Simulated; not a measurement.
# AlGaAs2: an energy map of one atom, part 2 of 2

The task, for AlGaAs2: map the energy of atom 1 (Al) over a plane.

DFT PBEsol, scalar-relativistic, plane waves, PAW. Earlier steps stand in the parts before.

### Step 12. p = -0.100, q = 0.000

input.yaml reads:

```yaml
crystal:
  lattice:
    - [2.0042694188, 1.1571654885, 6.5443087553]
    - [-2.0042694188, 1.1571654885, 6.5443087553]
    - [0.0, -2.314330977, 6.5443087553]
  atoms:
    - { symbol: Al, position: [0.9748249666, 1.0247184584, 0.9997717125] }
    - { symbol: Ga, position: [0.5001340216, 0.5001340216, 0.5001340216] }
    - { symbol: As, position: [0.1250009007, 0.1250009007, 0.1250009007] }
    - { symbol: As, position: [0.6250943651, 0.6250943651, 0.6250943651] }
basis:
  ecutwfc: 420
kpoints:
  mp_grid: { grid: [12, 12, 12] }
hamiltonian:
  xc: pbesol
scf:
  occupations: { method: gaussian, width: 0.05 }
output:
  forces: true
  stress: true
  eigenvalues: true
```

On the command line:

```bash
$ dft run input.yaml --threads 2 --pin off --max-ram 5120MiB --backend cpu --events-out ev --progress --plain --runs-dir out
```

What it wrote (excerpt; [...] marks lines left out):

```text
Warning: RAYON_NUM_THREADS=2 ignored (pool sized by the plan → 2); use --threads N
[...]
Pseudopotentials: kind: paw
Pseudopotential: Al, paw, valence charge 3, recommended cutoff 420 eV (normal), Al.paw
Pseudopotential: Ga, paw, valence charge 13, recommended cutoff 420 eV (normal), Ga.paw
Pseudopotential: As, paw, valence charge 15, recommended cutoff 420 eV (normal), As.paw
Functional definition: PBEsol
[...]
Crystal: 4 atoms, lattice volume = 91.068 Å³
Basis set: ecut = 420 eV, 1779 PW (Γ), FFT grids on a1−a3, a2−a3, a3, exchange–correlation on 54×54×96 points (8 copies of the dense FFT grid, shifted against one another)
Bands: 28, of which v1, the nominal top of the filled ones, is band 23 counted from 1 (22 counted from 0)
Symmetry: 1 space group operations
Space group: P1 (ITA 1), of the structure as read, at distance tolerance 4.5e-5 Å
k-points: 868 of 1728 (time reversal used)
[...]
SCF iter   1: F=—  HF=-13895.249962 eV  |F-HF|=—  |Δ(HF+E_count)|=         —  Δρ=3.03e-3  dr2=1.57e-2  ethr=1.77e-3  ⟨swp⟩=6.2  Hψ=106465  notcnv=0
[...]
SCF iter   7: F=-13895.244156 eV  HF=-13895.244156 eV  |F-HF|=2.38e-8  |Δ(HF+E_count)|=   4.23e-7  Δρ=5.69e-6  dr2=2.73e-8  ethr=2.17e-10  ⟨swp⟩=5.6  Hψ=102880  notcnv=0
[...]
SCF converged after 7 iterations
Free energy (F): -13895.244156 eV
[...]
E sigma→0 (E₀):  -13895.244156 eV
Fermi energy:    7.557729 eV
[...]
--- Forces (eV/Å), atoms counted from 1 ---
  atom   1  Al     0.92888207    -0.10317819     0.07063432
  atom   2  Ga     0.02188365    -0.00283041     0.00445282
  atom   3  As    -0.05460593     0.00212747    -0.01521682
  atom   4  As    -0.89616388     0.10388195    -0.05988289
[...]
--- Stress (GPa, compression-positive) ---
        0.255849      -1.188888       0.804468
       -1.188885       0.100011      -0.139904
        0.804464      -0.139897       0.030554
  P = ⅓ Tr σ = 0.1288 GPa (1.288 kbar)
--- Band table (eV; the first three rows and the last of 868) ---
[... band rows left out ...]
[...]
```

It took 45 s on 2 threads of Intel Xeon 6975P-C (Granite Rapids), shared host; peak memory 1.8 GiB.

### Step 13. Point p = -0.100, q = 0.200

Changes to input.yaml since step 12:

```diff
@@ -6,3 +6,3 @@
   atoms:
-    - { symbol: Al, position: [0.9748249666, 1.0247184584, 0.9997717125] }
+    - { symbol: Al, position: [0.985011935, 1.0349054269, 1.0099586809] }
     - { symbol: Ga, position: [0.5001340216, 0.5001340216, 0.5001340216] }
```

On the command line:

```bash
$ dft run input.yaml --threads 2 --pin off --max-ram 5120MiB --backend cpu --events-out ev --progress --plain --runs-dir out
```

What it wrote (excerpt; [...] marks lines left out):

```text
Warning: RAYON_NUM_THREADS=2 ignored (pool sized by the plan → 2); use --threads N
[...]
Pseudopotentials: kind: paw
Pseudopotential: Al, paw, valence charge 3, recommended cutoff 420 eV (normal), Al.paw
Pseudopotential: Ga, paw, valence charge 13, recommended cutoff 420 eV (normal), Ga.paw
Pseudopotential: As, paw, valence charge 15, recommended cutoff 420 eV (normal), As.paw
Functional definition: PBEsol
[...]
Crystal: 4 atoms, lattice volume = 91.068 Å³
Basis set: ecut = 420 eV, 1779 PW (Γ), FFT grids on a1−a3, a2−a3, a3, exchange–correlation on 54×54×96 points (8 copies of the dense FFT grid, shifted against one another)
Bands: 28, of which v1, the nominal top of the filled ones, is band 23 counted from 1 (22 counted from 0)
Symmetry: 1 space group operations
Space group: P1 (ITA 1), of the structure as read, at distance tolerance 4.5e-5 Å
k-points: 868 of 1728 (time reversal used)
[...]
SCF iter   1: F=—  HF=-13894.997632 eV  |F-HF|=—  |Δ(HF+E_count)|=         —  Δρ=2.77e-3  dr2=1.25e-2  ethr=1.77e-3  ⟨swp⟩=6.1  Hψ=106497  notcnv=0
[...]
SCF iter   7: F=-13894.992633 eV  HF=-13894.992633 eV  |F-HF|=3.66e-9  |Δ(HF+E_count)|=   2.70e-7  Δρ=5.67e-6  dr2=3.94e-8  ethr=2.17e-10  ⟨swp⟩=8.3  Hψ=109624  notcnv=0
[...]
SCF converged after 7 iterations
Free energy (F): -13894.992633 eV
[...]
E sigma→0 (E₀):  -13894.992633 eV
Entropy (-TS):   -0.000000 eV (-0.000 meV/atom)
Fermi energy:    7.584746 eV
[...]
--- Forces (eV/Å), atoms counted from 1 ---
  atom   1  Al     0.60667632    -0.07263780    -2.85306993
  atom   2  Ga     0.02148118    -0.00345650     0.35430654
  atom   3  As     0.02228838     0.00293468     1.74270844
  atom   4  As    -0.65044757     0.07316042     0.75603010
[...]
--- Stress (GPa, compression-positive) ---
       -1.159423      -0.675280       0.916182
       -0.675283      -1.287192      -0.119603
        0.916182      -0.119605       4.922142
  P = ⅓ Tr σ = 0.8252 GPa (8.252 kbar)
--- Band table (eV; the first three rows and the last of 868) ---
[...]
```

Wall time 42 s (2 threads of Intel Xeon 6975P-C (Granite Rapids), shared host); peak memory 1.8 GiB.

### Step 14. The scan collected

Energy above the undisturbed cell in eV/cell; points alike by symmetry are filled in, and a dash was not computed:

| p \ q | -0.200 | -0.100 | 0.000 | 0.100 | 0.200 |
| --- | --- | --- | --- | --- | --- |
| -0.200 | 0.420 | 0.265 | 0.187 | 0.216 | 0.390 |
| -0.100 | 0.237 | – | 0.046 | – | 0.298 |
| 0.000 | 0.177 | – | 0.000 | – | 0.268 |
| 0.100 | 0.237 | – | 0.046 | – | 0.298 |
| 0.200 | 0.420 | 0.265 | 0.187 | 0.216 | 0.390 |

Pressure in GPa:

| p \ q | -0.200 | -0.100 | 0.000 | 0.100 | 0.200 |
| --- | --- | --- | --- | --- | --- |
| -0.200 | 1.3 | 0.8 | 0.6 | 0.6 | 1.1 |
| -0.100 | 0.7 | – | 0.1 | – | 0.8 |
| 0.000 | 0.5 | – | 0.0 | – | 0.7 |
| 0.100 | 0.7 | – | 0.1 | – | 0.8 |
| 0.200 | 1.3 | 0.8 | 0.6 | 0.6 | 1.1 |

Gap on the mesh in eV:

```csv
p \ q,-0.200,-0.100,0.000,0.100,0.200
-0.200,0.67,0.67,0.56,0.34,0.09
-0.100,0.70,–,0.70,–,0.21
0.000,0.71,–,0.82,–,0.37
0.100,0.70,–,0.70,–,0.21
0.200,0.67,0.67,0.56,0.34,0.09
```

### Step 15. What came out

What follows sums up all 2 parts.

| quantity | value |
| --- | --- |
| highest point | 0.420 eV/cell at (p, q) = (-0.200, -0.200) |
| lowest point away from the origin | 0.046 eV/cell at (-0.100, 0.000) |

**Reading.** No computed point lies below the origin. The gap on the mesh runs from 0.09 to 0.82 eV over the map.
